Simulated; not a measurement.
# RbB3P3S12: one candidate of a structure search, part 2 of 3

Where does this trial cell of RbB3P3S12 go when cell and atoms are let free?

DFT PBE, scalar-relativistic, plane waves, PAW. The steps go on from the part before.

## (3) Rough relaxation on the coarse mesh

input.yaml reads:

```yaml
crystal:
  lattice:
    - [6.99833807, 0.0, 0.0]
    - [0.0, 6.99833807, 0.0]
    - [0.0, 0.0, 6.99833807]
  atoms:
    - { symbol: Rb, position: [0.0, 0.0, 0.0] }
    - { symbol: B, position: [0.0, 0.5, 0.0] }
    - { symbol: B, position: [0.0, 0.0, 0.5] }
    - { symbol: B, position: [0.5, 0.0, 0.0] }
    - { symbol: P, position: [0.5, 0.0, 0.5] }
    - { symbol: P, position: [0.5, 0.5, 0.0] }
    - { symbol: P, position: [0.0, 0.5, 0.5] }
    - { symbol: S, position: [0.7652412, 0.5, 0.0] }
    - { symbol: S, position: [0.2347588, 0.5, 0.0] }
    - { symbol: S, position: [0.0, 0.5, 0.7652412] }
    - { symbol: S, position: [0.0, 0.5, 0.2347588] }
    - { symbol: S, position: [0.7652412, 0.0, 0.5] }
    - { symbol: S, position: [0.2347588, 0.0, 0.5] }
    - { symbol: S, position: [0.0, 0.7652412, 0.5] }
    - { symbol: S, position: [0.0, 0.2347588, 0.5] }
    - { symbol: S, position: [0.5, 0.0, 0.7652412] }
    - { symbol: S, position: [0.5, 0.0, 0.2347588] }
    - { symbol: S, position: [0.5, 0.7652412, 0.0] }
    - { symbol: S, position: [0.5, 0.2347588, 0.0] }
basis:
  ecutwfc: 420
kpoints:
  mp_grid: { grid: [4, 4, 4] }
hamiltonian:
  xc: pbe
scf:
  occupations: { method: gaussian, width: 0.1 }
  lower_state_search: "off"
output:
  forces: true
  stress: true
  eigenvalues: true
relax:
  adjacent_minimum: "off"
  f_tol: 0.04
  max_steps: 70
  cell: { stress_tol: 0.4 }
```

Launch:

```
dft run input.yaml --threads 1 --pin off --max-ram 2560MiB --backend cpu --events-out ev --progress --plain --runs-dir out
```

Standard output:

```text
Warning: RAYON_NUM_THREADS=1 ignored (pool sized by the plan → 1); use --threads N
Engine: dft, x86_64-unknown-linux-gnu
Pseudopotentials: kind: paw
Pseudopotential: Rb, paw, valence charge 9, recommended cutoff 420 eV (normal), Rb.paw
Pseudopotential: B, paw, valence charge 3, recommended cutoff 420 eV (normal), B.paw
Pseudopotential: P, paw, valence charge 5, recommended cutoff 420 eV (normal), P.paw
Pseudopotential: S, paw, valence charge 6, recommended cutoff 420 eV (normal), S.paw
Functional definition: PBE
  parameter kappa = 0.804
  parameter beta = 0.06672455060314922
  exchange = pbe_x(kappa = kappa, mu = beta*pi^2/3)
  correlation = pbe_c(beta = beta)
Crystal: 19 atoms, lattice volume = 342.756 Å³
Basis set: ecut = 420 eV, 6667 PW (Γ), exchange–correlation on 96×96×96 points (8 copies of the dense FFT grid, shifted against one another)
Bands: 72, of which v1, the nominal top of the filled ones, is band 53 counted from 1 (52 counted from 0)
Symmetry: 48 space group operations
Space group: Pm-3m (ITA 221), of the structure as read, at distance tolerance 7.0e-5 Å
k-points: 10 of 64
Non-local potential: Rb, projectors of the file, l = 0: 3, l = 1: 2, l = 2: 2
Non-local potential: B, projectors of the file, l = 0: 2, l = 1: 2, l = 2: 1
Non-local potential: P, projectors of the file, l = 0: 2, l = 1: 2, l = 2: 2
Non-local potential: S, projectors of the file, l = 0: 2, l = 1: 2, l = 2: 2
PAW form: soft (Blöchl's): semilocal exchange-correlation on the pseudo side does not see the compensation charge
PAW one-centre angular grid: Rb, 110 points (default); XC on 64 Gauss nodes
PAW one-centre angular grid: B, 110 points (default); XC on 64 Gauss nodes
PAW one-centre angular grid: P, 110 points (default); XC on 64 Gauss nodes
PAW one-centre angular grid: S, 110 points (default); XC on 64 Gauss nodes
Initial density: superposition of atomic densities (neutral atoms: chi_scale 0, normalization atom), corrected by the library's trained network
Initial wavefunctions: pseudopotential atomic-orbital guess
Functional: x = pbe(κ = 0.804, μ = 0.2195149727645171), c = pbe(β = 0.06672455060314922)
SCF iter   1: F=—  HF=-16785.322673 eV  |F-HF|=—  |Δ(HF+E_count)|=         —  Δρ=7.88e-3  dr2=1.91e-1  ethr=1.77e-3  ⟨swp⟩=9.2  Hψ=4358  notcnv=0  defer=16
preconditioner: auto → LDOS  [metal: Δε(μ)=0.055 eV  Ē_g=11.412 eV  σ=0.100 eV  W_gap=0.30  n_scr=80 (ndim 8)  ℏωp=20.4 eV  f_vac=0.122  D(μ)=8.04/eV (n_scr^D=56)  β→1.0]
SCF iter   2: F=—  HF=-16785.280880 eV  |F-HF|=—  |Δ(HF+E_count)|=   4.18e-2  Δρ=3.44e-3  dr2=5.32e-2  ethr=1.82e-4  ⟨swp⟩=2.0  Hψ=1421  notcnv=0  defer=117
SCF iter   3: F=—  HF=-16785.269431 eV  |F-HF|=—  |Δ(HF+E_count)|=   1.14e-2  Δρ=8.25e-4  dr2=4.77e-3  ethr=5.06e-5  ⟨swp⟩=3.3  Hψ=1433  notcnv=0  defer=117
SCF iter   4: F=—  HF=-16785.268924 eV  |F-HF|=—  |Δ(HF+E_count)|=   5.07e-4  Δρ=2.06e-4  dr2=1.79e-4  ethr=4.54e-6  ⟨swp⟩=2.1  Hψ=938  notcnv=0  defer=117
SCF iter   5: F=—  HF=-16785.268915 eV  |F-HF|=—  |Δ(HF+E_count)|=   9.41e-6  Δρ=4.24e-5  dr2=5.81e-6  ethr=1.71e-7  ⟨swp⟩=3.5  Hψ=1372  notcnv=0  defer=117
SCF iter   6: F=—  HF=-16785.270206 eV  |F-HF|=—  |Δ(HF+E_count)|=   1.29e-3  Δρ=9.09e-6  dr2=1.65e-7  ethr=5.54e-9  ⟨swp⟩=2.0  Hψ=1177  notcnv=0  defer=111
SCF iter   7: F=-16785.270206 eV  HF=-16785.270206 eV  |F-HF|=1.07e-8  |Δ(HF+E_count)|=   2.32e-7  Δρ=1.39e-6  dr2=3.18e-9  ethr=9.52e-11  ⟨swp⟩=16.1  Hψ=4602  notcnv=0
SCF 1 converged in 7 iterations: F = -16785.270206 eV  dr2 = 3.18e-9
relax step   1: F+E_penalty+E_count = -16785.27020609 eV  Δ(F+E_penalty+E_count) = +0.000e0 eV  max|allowed force component| = 1.309e0 eV/Å  Δτ_max = 0.0000 Å  P = +61.027 GPa  Ω = 342.756 Å³  (7 SCF iters, dr2 threshold 1.00e-7 eV, accepted)
Crystal: 19 atoms, lattice volume = 395.484 Å³
Basis set: ecut = 420 eV, 7809 PW (Γ), exchange–correlation on 96×96×96 points (8 copies of the dense FFT grid, shifted against one another)
Initial density: handed on by an earlier stage of this run
Initial wavefunctions: those handed on with the density
iter 1 solved again at ethr=2.15e-3 eV; its pass at ethr=3.10e-3 eV (dr2=2.26e0 eV) is discarded
SCF iter   1: F=—  HF=-16801.010911 eV  |F-HF|=—  |Δ(HF+E_count)|=         —  Δρ=1.87e-2  dr2=2.31e0  ethr=2.15e-3  ⟨swp⟩=2.1  Hψ=3768  notcnv=0
preconditioner: auto → LDOS  [metal: Δε(μ)=0.042 eV  Ē_g=10.723 eV  σ=0.100 eV  W_gap=0.22  n_scr=80 (ndim 8)  ℏωp=19.0 eV  f_vac=0.153  D(μ)=8.15/eV (n_scr^D=56)  β→1.0]
SCF iter   2: F=—  HF=-16800.252277 eV  |F-HF|=—  |Δ(HF+E_count)|=   7.59e-1  Δρ=9.00e-3  dr2=4.56e-1  ethr=2.15e-3  ⟨swp⟩=4.9  Hψ=1666  notcnv=0
SCF iter   3: F=—  HF=-16800.130257 eV  |F-HF|=—  |Δ(HF+E_count)|=   1.22e-1  Δρ=1.22e-3  dr2=7.56e-3  ethr=4.34e-4  ⟨swp⟩=2.7  Hψ=1361  notcnv=0  defer=119
SCF iter   4: F=—  HF=-16800.130603 eV  |F-HF|=—  |Δ(HF+E_count)|=   3.46e-4  Δρ=5.50e-4  dr2=2.51e-3  ethr=7.20e-6  ⟨swp⟩=3.3  Hψ=1354  notcnv=0  defer=119
SCF iter   5: F=—  HF=-16800.130310 eV  |F-HF|=—  |Δ(HF+E_count)|=   2.93e-4  Δρ=1.31e-4  dr2=7.69e-5  ethr=2.39e-6  ⟨swp⟩=2.0  Hψ=931  notcnv=0  defer=119
SCF iter   6: F=—  HF=-16800.130850 eV  |F-HF|=—  |Δ(HF+E_count)|=   5.40e-4  Δρ=2.71e-5  dr2=5.63e-6  ethr=7.33e-8  ⟨swp⟩=2.0  Hψ=1100  notcnv=0  defer=119
SCF iter   7: F=-16800.130849 eV  HF=-16800.130849 eV  |F-HF|=3.90e-7  |Δ(HF+E_count)|=   6.87e-7  Δρ=8.18e-6  dr2=5.14e-7  ethr=1.81e-9  ⟨swp⟩=16.0  Hψ=4562  notcnv=0
SCF 2 converged in 7 iterations: F = -16800.130849 eV  dr2 = 5.14e-7
relax step   2: F+E_penalty+E_count = -16800.13084867 eV  Δ(F+E_penalty+E_count) = -1.486e1 eV  max|allowed force component| = 2.090e0 eV/Å  Δτ_max = 0.0177 Å  P = +34.473 GPa  Ω = 395.484 Å³  energy of the carried Pulay correction = -1.442e-2 eV  (7 SCF iters, dr2 threshold 1.90e-6 eV, accepted)
Crystal: 19 atoms, lattice volume = 453.260 Å³
Basis set: ecut = 420 eV, 8829 PW (Γ), exchange–correlation on 96×96×96 points (8 copies of the dense FFT grid, shifted against one another)
iter 1 solved again at ethr=1.98e-3 eV; its pass at ethr=3.10e-3 eV (dr2=2.08e0 eV) is discarded
SCF iter   1: F=—  HF=-16810.050313 eV  |F-HF|=—  |Δ(HF+E_count)|=         —  Δρ=1.52e-2  dr2=2.11e0  ethr=1.98e-3  ⟨swp⟩=1.9  Hψ=3665  notcnv=0
preconditioner: auto → LDOS  [metal: Δε(μ)=0.030 eV  Ē_g=10.156 eV  σ=0.100 eV  W_gap=0.17  n_scr=80 (ndim 8)  ℏωp=17.7 eV  f_vac=0.188  D(μ)=6.48/eV (n_scr^D=26)  β→1.0]
SCF iter   2: F=—  HF=-16809.569653 eV  |F-HF|=—  |Δ(HF+E_count)|=   4.81e-1  Δρ=8.56e-3  dr2=6.22e-1  ethr=1.98e-3  ⟨swp⟩=4.1  Hψ=1583  notcnv=0
SCF iter   3: F=—  HF=-16809.420550 eV  |F-HF|=—  |Δ(HF+E_count)|=   1.49e-1  Δρ=1.54e-3  dr2=1.76e-2  ethr=5.92e-4  ⟨swp⟩=2.9  Hψ=1216  notcnv=0  defer=113
SCF iter   4: F=—  HF=-16809.417161 eV  |F-HF|=—  |Δ(HF+E_count)|=   3.39e-3  Δρ=3.26e-4  dr2=5.38e-4  ethr=1.68e-5  ⟨swp⟩=3.3  Hψ=1266  notcnv=0  defer=113
SCF iter   5: F=—  HF=-16809.417884 eV  |F-HF|=—  |Δ(HF+E_count)|=   7.23e-4  Δρ=9.41e-5  dr2=4.14e-5  ethr=5.12e-7  ⟨swp⟩=2.5  Hψ=1183  notcnv=0  defer=113
SCF iter   6: F=—  HF=-16809.417900 eV  |F-HF|=—  |Δ(HF+E_count)|=   1.55e-5  Δρ=2.87e-5  dr2=4.21e-6  ethr=3.95e-8  ⟨swp⟩=2.3  Hψ=1095  notcnv=0  defer=113
SCF iter   7: F=-16809.417899 eV  HF=-16809.417899 eV  |F-HF|=1.05e-7  |Δ(HF+E_count)|=   4.63e-7  Δρ=5.03e-6  dr2=1.86e-7  ethr=1.81e-9  ⟨swp⟩=13.9  Hψ=4118  notcnv=0
SCF 3 converged in 7 iterations: F = -16809.417899 eV  dr2 = 1.86e-7
relax step   3: F+E_penalty+E_count = -16809.41789909 eV  Δ(F+E_penalty+E_count) = -9.287e0 eV  max|allowed force component| = 4.938e-1 eV/Å  Δτ_max = 0.0139 Å  P = +17.424 GPa  Ω = 453.260 Å³  energy of the carried Pulay correction = -2.806e-2 eV  (7 SCF iters, dr2 threshold 1.90e-6 eV, accepted)
[... 12 lines left out ...]
relax step   4: F+E_penalty+E_count = -16814.01623136 eV  Δ(F+E_penalty+E_count) = -4.598e0 eV  max|allowed force component| = 1.779e-1 eV/Å  Δτ_max = 0.0002 Å  P = +6.895 GPa  Ω = 516.374 Å³  energy of the carried Pulay correction = -4.089e-2 eV  (7 SCF iters, dr2 threshold 1.90e-6 eV, accepted)
[... 11 lines left out ...]
relax step   5: F+E_penalty+E_count = -16815.37412207 eV  Δ(F+E_penalty+E_count) = -1.358e0 eV  max|allowed force component| = 3.550e-1 eV/Å  Δτ_max = 0.0103 Å  P = +1.438 GPa  Ω = 569.759 Å³  energy of the carried Pulay correction = -5.041e-2 eV  (6 SCF iters, dr2 threshold 1.90e-6 eV, accepted)
[... 10 lines left out ...]
relax step   6: F+E_penalty+E_count = -16815.50560722 eV  Δ(F+E_penalty+E_count) = -1.315e-1 eV  max|allowed force component| = 2.699e-1 eV/Å  Δτ_max = 0.0104 Å  P = +0.121 GPa  Ω = 588.279 Å³  energy of the carried Pulay correction = -5.347e-2 eV  (5 SCF iters, dr2 threshold 1.90e-6 eV, accepted)
[... 10 lines left out ...]
relax step   7: F+E_penalty+E_count = -16815.53521774 eV  Δ(F+E_penalty+E_count) = -2.961e-2 eV  max|allowed force component| = 3.590e-3 eV/Å  Δτ_max = 0.0150 Å  P = -0.025 GPa  Ω = 593.802 Å³  energy of the carried Pulay correction = -5.436e-2 eV  (5 SCF iters, dr2 threshold 1.90e-6 eV, accepted)
[... 11 lines left out ...]
relax step   8: F+E_penalty+E_count = -16816.13895998 eV  Δ(F+E_penalty+E_count) = -6.037e-1 eV  max|allowed force component| = 3.642e-3 eV/Å  Δτ_max = 0.0000 Å  P = +0.881 GPa  Ω = 593.802 Å³  stress off target by 8.81e-1 GPa  SCF on the basis re-selected at this cell (its energy is not comparable with the rows above)  (6 SCF iters)
[... 12 lines left out ...]
relax step   9: F+E_penalty+E_count = -16816.17782300 eV  Δ(F+E_penalty+E_count) = -3.886e-2 eV  max|allowed force component| = 7.751e-4 eV/Å  Δτ_max = 0.0048 Å  P = +0.099 GPa  Ω = 607.192 Å³  energy of the carried Pulay correction = -1.426e-3 eV  (5 SCF iters, dr2 threshold 1.90e-6 eV, accepted)
iter 1 solved again at ethr=7.92e-8 eV; its pass at ethr=3.10e-3 eV (dr2=8.32e-5 eV) is discarded
SCF iter   1: F=—  HF=-16816.178282 eV  |F-HF|=—  |Δ(HF+E_count)|=         —  Δρ=1.42e-5  dr2=2.62e-7  ethr=7.92e-8  ⟨swp⟩=4.0  Hψ=6220  notcnv=0
preconditioner: auto → LDOS  [metal: Δε(μ)=0.026 eV  Ē_g=8.986 eV  σ=0.100 eV  W_gap=0.14  n_scr=80 (ndim 8)  ℏωp=15.3 eV  f_vac=0.250  D(μ)=9.37/eV (n_scr^D=56)  β→1.0]
SCF iter   2: F=—  HF=-16816.179148 eV  |F-HF|=—  |Δ(HF+E_count)|=   8.66e-4  Δρ=2.46e-6  dr2=3.26e-8  ethr=2.50e-10  ⟨swp⟩=3.0  Hψ=1523  notcnv=0
SCF iter   3: F=-16816.179148 eV  HF=-16816.179148 eV  |F-HF|=8.65e-9  |Δ(HF+E_count)|=   1.33e-8  Δρ=8.87e-7  dr2=1.10e-8  ethr=1.16e-11  ⟨swp⟩=13.3  Hψ=3968  notcnv=0
SCF 10 converged in 3 iterations: F = -16816.179148 eV  dr2 = 1.10e-8
relax step  10: F+E_penalty+E_count = -16816.17914791 eV  Δ(F+E_penalty+E_count) = -1.325e-3 eV  max|allowed force component| = 9.476e-4 eV/Å  Δτ_max = 0.0000 Å  P = +0.097 GPa  Ω = 607.192 Å³  stress off target by 9.75e-2 GPa  SCF on the basis re-selected at this cell (its energy is not comparable with the rows above)  (3 SCF iters)
basis re-selected at this cell: Δ(F+E_penalty+E_count) = -1.325e-3 eV, ΔP = -0.001 GPa vs the last step (what re-selecting the basis moved, of the pressure what is left beyond the Pulay correction that the steps carried, after the strain that the cell walked since its last selection, with what the two solves' SCF thresholds leave and, on support functions, any second-order correction that the steps lacked; it is no measure of the basis error at this ecutwfc). This SCF's stress stands 9.75e-2 GPa from its target on what of the cell is left free (relax.cell.stress_tol is 4.00e-1 GPa) and its largest allowed force component is 9.48e-4 eV/Å (relax.f_tol is 4.00e-2 eV/Å): within both
SCF converged after 3 iterations
Free energy (F): -16816.179148 eV
Harris-Foulkes:  -16816.179148 eV  (|F-HF|=8.65e-9)
Internal energy: -16816.132322 eV  (E = F + TS)
E sigma→0 (E₀):  -16816.155735 eV
Entropy (-TS):   -0.046826 eV (-2.465 meV/atom)
Fermi energy:    1.473053 eV
--- Per-component energies (eV) ---
  E_band       = -549.629041
  E_kinetic    = 1797.953488
  E_local      = -4720.514433  (includes V_loc(G=0)·N_el)
  E_nonlocal   = 656.253969
  E_hartree    = 1649.983364
  E_xc         = -1557.773294
  E_vxc        = -1457.302727  (∫ρ·V_xc dr)
  E_paw        = -11763.562344  (= ΣΔE_a)
  E_vpaw       = -125.985728  (= ΣTr[D̂ρ^β])
  E_aug_tail   = 0.000022  (compensation charges beyond the density's cutoff)
  E_ewald      = -2878.473095
  E_smearing   = -0.046826  (= −TS)
  E_closure    = 0.000000  (closes the sum)
  Σ components = -16816.179148   (vs F -16816.179148, Δ=0.00e0)
--- Forces (eV/Å), atoms counted from 1 ---
  atom   1  Rb     0.00000000     0.00000000    -0.00000000
  atom   2  B      0.00000000    -0.00000000     0.00000000
  atom   3  B     -0.00000000     0.00000000     0.00000000
  atom   4  B      0.00000000    -0.00000000    -0.00000000
  atom   5  P      0.00000000    -0.00000000    -0.00000000
  atom   6  P     -0.00000000     0.00000000    -0.00000000
  atom   7  P     -0.00000000     0.00000000    -0.00000000
  atom   8  S      0.00094762     0.00000000     0.00000000
  atom   9  S     -0.00094762    -0.00000000    -0.00000000
  atom  10  S     -0.00000000     0.00000000     0.00094762
  atom  11  S      0.00000000    -0.00000000    -0.00094762
  atom  12  S      0.00094762     0.00000000     0.00000000
  atom  13  S     -0.00094762    -0.00000000     0.00000000
  atom  14  S     -0.00000000     0.00094762     0.00000000
  atom  15  S      0.00000000    -0.00094762    -0.00000000
  atom  16  S     -0.00000000    -0.00000000     0.00094762
  atom  17  S      0.00000000     0.00000000    -0.00094762
  atom  18  S     -0.00000000     0.00094762     0.00000000
  atom  19  S     -0.00000000    -0.00094762    -0.00000000
  max |Σ_I F_I| component: 1.02e-17 eV/Å
--- Stress (GPa, compression-positive) ---
        0.097470       0.000000       0.000000
        0.000000       0.097470      -0.000000
        0.000000      -0.000000       0.097470
  P = ⅓ Tr σ = 0.0975 GPa (0.975 kbar)
--- Band table (eV; the first three rows and the last of 10) ---
  k-point 0: bands = ["-26.1612", "-13.6715", "-13.2293", "-13.2293", "-11.6508", "-11.6508", "-11.5484", "-11.5484", "-11.5484", "-11.5427", "-11.5427", "-11.5427", "-10.1940", "-10.1940", "-10.1940", "-9.8984", "-9.3674", "-7.2029", "-7.2029", "-5.0739", "-5.0739", "-5.0739", "-5.0337", "-5.0337", "-5.0337", "-4.2165", "-4.2165", "-2.6371", "-2.2420", "-2.2420", "-2.2420", "-2.0857", "-2.0857", "-2.0857", "-1.4084", "-1.4084", "-1.4084", "-1.3454", "-1.3454", "-1.3454", "0.6257", "0.6257", "0.6257", "0.8452", "0.8452", "0.8452", "1.0639", "1.0639", "1.0639", "1.1292", "1.8156", "1.8156", "1.8156", "2.4681", "2.4681", "2.4681", "2.6318", "2.6318", "3.4473", "3.4473", "3.4473", "3.7947", "3.7947", "3.7947", "4.2053", "4.5191", "4.5191", "4.5191", "5.3640", "5.8794", "5.8794", "6.8745"]
  k-point 1: bands = ["-26.1612", "-13.6131", "-13.2996", "-13.1534", "-12.2004", "-11.7887", "-11.5475", "-11.5475", "-11.5434", "-11.5434", "-11.4643", "-10.8812", "-10.1943", "-10.1941", "-10.1941", "-9.5954", "-9.5281", "-7.7308", "-7.2415", "-5.6086", "-5.0665", "-5.0665", "-5.0379", "-5.0379", "-4.7656", "-4.2415", "-3.2235", "-2.3776", "-2.3776", "-2.3369", "-2.2410", "-2.2189", "-2.2189", "-2.0753", "-1.3475", "-1.3471", "-1.1344", "-1.1344", "-1.0094", "-1.0094", "0.0453", "0.3205", "0.3205", "0.6010", "0.6010", "0.8462", "0.9876", "1.1316", "1.1461", "1.1888", "1.1888", "1.6097", "1.6097", "1.8138", "2.4411", "2.6781", "2.7263", "2.7263", "3.4709", "3.4709", "3.7545", "3.7545", "3.8183", "4.0120", "4.4018", "4.4312", "4.4312", "4.7566", "5.5889", "5.9744", "6.6316", "6.7237"]
  k-point 2: bands = ["-26.1612", "-13.4719", "-13.4532", "-13.0367", "-12.4978", "-11.8674", "-11.5454", "-11.5454", "-11.5453", "-11.5453", "-11.4323", "-10.3659", "-10.1943", "-10.1943", "-10.1936", "-9.8381", "-9.0873", "-8.3979", "-7.2860", "-5.8925", "-5.0515", "-5.0515", "-5.0495", "-5.0495", "-4.5251", "-4.2900", "-2.4719", "-2.4719", "-2.3155", "-2.3155", "-2.2399", "-2.1572", "-2.1383", "-1.8760", "-1.3489", "-1.0212", "-0.9531", "-0.7850", "-0.7850", "-0.6040", "-0.6040", "-0.0594", "-0.0594", "-0.0124", "0.2449", "0.2449", "0.8473", "0.9681", "1.1298", "1.2560", "1.2560", "1.5122", "1.5122", "1.8120", "2.3499", "2.6780", "2.9115", "2.9115", "3.4750", "3.4750", "3.7211", "3.7211", "3.8282", "4.0880", "4.3544", "4.3544", "4.6842", "4.9676", "5.6716", "6.0031", "6.8718", "6.9739"]
  k-point 9: bands = ["-26.1612", "-13.1389", "-13.1389", "-13.1389", "-12.7074", "-12.7074", "-12.7074", "-11.0949", "-11.0949", "-11.0949", "-10.2245", "-10.2245", "-10.2245", "-10.1925", "-10.1925", "-10.1925", "-8.4406", "-8.4406", "-8.4406", "-6.6705", "-6.6705", "-6.6705", "-3.1153", "-3.1153", "-3.1153", "-2.9768", "-2.8770", "-2.3138", "-2.3138", "-2.1620", "-2.1620", "-2.1620", "-2.1276", "-2.1276", "-1.1196", "-1.1196", "-1.1196", "-0.3305", "-0.3305", "-0.2414", "-0.2414", "-0.2414", "0.0619", "0.0619", "0.2158", "0.2158", "0.2158", "0.4576", "0.4576", "0.4576", "0.5774", "0.5774", "0.5774", "1.1175", "1.8459", "1.8459", "1.8459", "2.0084", "2.5753", "2.8722", "3.7440", "3.7440", "4.6788", "4.6788", "5.8161", "6.6206", "6.6206", "6.6206", "6.7566", "6.7566", "6.7566", "7.3022"]
--- Relaxed structure (8 steps of the walk, 8 accepted, 2 SCFs on fresh bases) ---
  F+E_penalty+E_count = -16816.17914791 eV   max|allowed force component| = 9.476e-4 eV/Å   (the final SCF, on the basis selected at the relaxed cell)
  cell:  # Å, volume = 607.1921 Å³
    - [8.46789336902239, 4.2370458776519196e-33, -5.07161552021972e-33]
    - [-3.466673899897024e-33, 8.46789336902239, 5.135813185032629e-34]
    - [-9.629649721936181e-34, 5.135813185032629e-34, 8.46789336902239]
  atoms:
    - { symbol: Rb, position: [-8.928445935808615e-20, -1.2842285250135775e-19, -1.1578441304884328e-19] }
    - { symbol: B, position: [-8.928445935808662e-20, 0.49999999999999994, -1.1578441304884314e-19] }
    - { symbol: B, position: [-8.928445935808681e-20, -1.284228525013577e-19, 0.49999999999999994] }
    - { symbol: B, position: [0.49999999999999994, -1.284228525013585e-19, -1.1578441304884345e-19] }
    - { symbol: P, position: [0.49999999999999994, -1.284228525013584e-19, 0.49999999999999994] }
    - { symbol: P, position: [0.49999999999999994, 0.49999999999999994, -1.157844130488432e-19] }
    - { symbol: P, position: [-8.928445935808367e-20, 0.49999999999999994, 0.49999999999999994] }
    - { symbol: S, position: [0.7715509965222508, 0.49999999999999994, -1.1578441304884316e-19] }
    - { symbol: S, position: [0.22844900347774902, 0.49999999999999994, -1.1578441304884314e-19] }
    - { symbol: S, position: [-8.928445935808605e-20, 0.49999999999999994, 0.7715509965222508] }
    - { symbol: S, position: [-8.928445935808582e-20, 0.49999999999999994, 0.22844900347774902] }
    - { symbol: S, position: [0.7715509965222508, -1.284228525013572e-19, 0.49999999999999994] }
    - { symbol: S, position: [0.22844900347774902, -1.284228525013573e-19, 0.49999999999999994] }
    - { symbol: S, position: [-8.928445935808605e-20, 0.7715509965222508, 0.49999999999999994] }
    - { symbol: S, position: [-8.928445935808581e-20, 0.22844900347774902, 0.49999999999999994] }
    - { symbol: S, position: [0.49999999999999994, -1.2842285250135862e-19, 0.7715509965222508] }
    - { symbol: S, position: [0.49999999999999994, -1.2842285250135876e-19, 0.22844900347774902] }
    - { symbol: S, position: [0.49999999999999994, 0.7715509965222508, -1.1578441304884335e-19] }
    - { symbol: S, position: [0.49999999999999994, 0.22844900347774902, -1.1578441304884319e-19] }
```

It took 4.7 min on 1 thread of Intel Xeon Platinum 8488C (Sapphire Rapids), shared host; peak memory 0.95 GiB.

The steps of the relaxation:

```
step  energy from step 1 (eV/cell)  largest force component (eV/Å)  pressure (GPa)  volume (Å³)
   1                        0.0000                          1.3092           61.03       342.76
   2                      -14.8606                          2.0905           34.47       395.48
   3                      -24.1477                          0.4938           17.42       453.26
   4                      -28.7460                          0.1779            6.89       516.37
   5                      -30.1039                          0.3550            1.44       569.76
   6                      -30.2354                          0.2699            0.12       588.28
   7                      -30.2650                          0.0036           -0.03       593.80
   8                      -30.8688                          0.0036            0.88       593.80
   9                      -30.9076                          0.0008            0.10       607.19
  10                      -30.9089                          0.0009            0.10       607.19
```

Step 1 is the start. Steps 8, 10 each repeat the geometry before them on a plane-wave basis chosen anew, so the energy can jump there without any move.

|  | before | after | change |
| --- | --- | --- | --- |
| a (Å) | 6.998 | 8.468 | +21.0 % |
| b (Å) | 6.998 | 8.468 | +21.0 % |
| c (Å) | 6.998 | 8.468 | +21.0 % |
| volume (Å³/atom) | 18.04 | 31.96 | +77.2 % |
| shortest distance (Å) | 1.643 | 1.934 | +17.7 % |
| space group (0.01 Å) | Pm-3m | Pm-3m | same |

Forces and stress were held to the start's 48 operations: a distortion of lower symmetry was not tested.

[end of part 2 of 3]
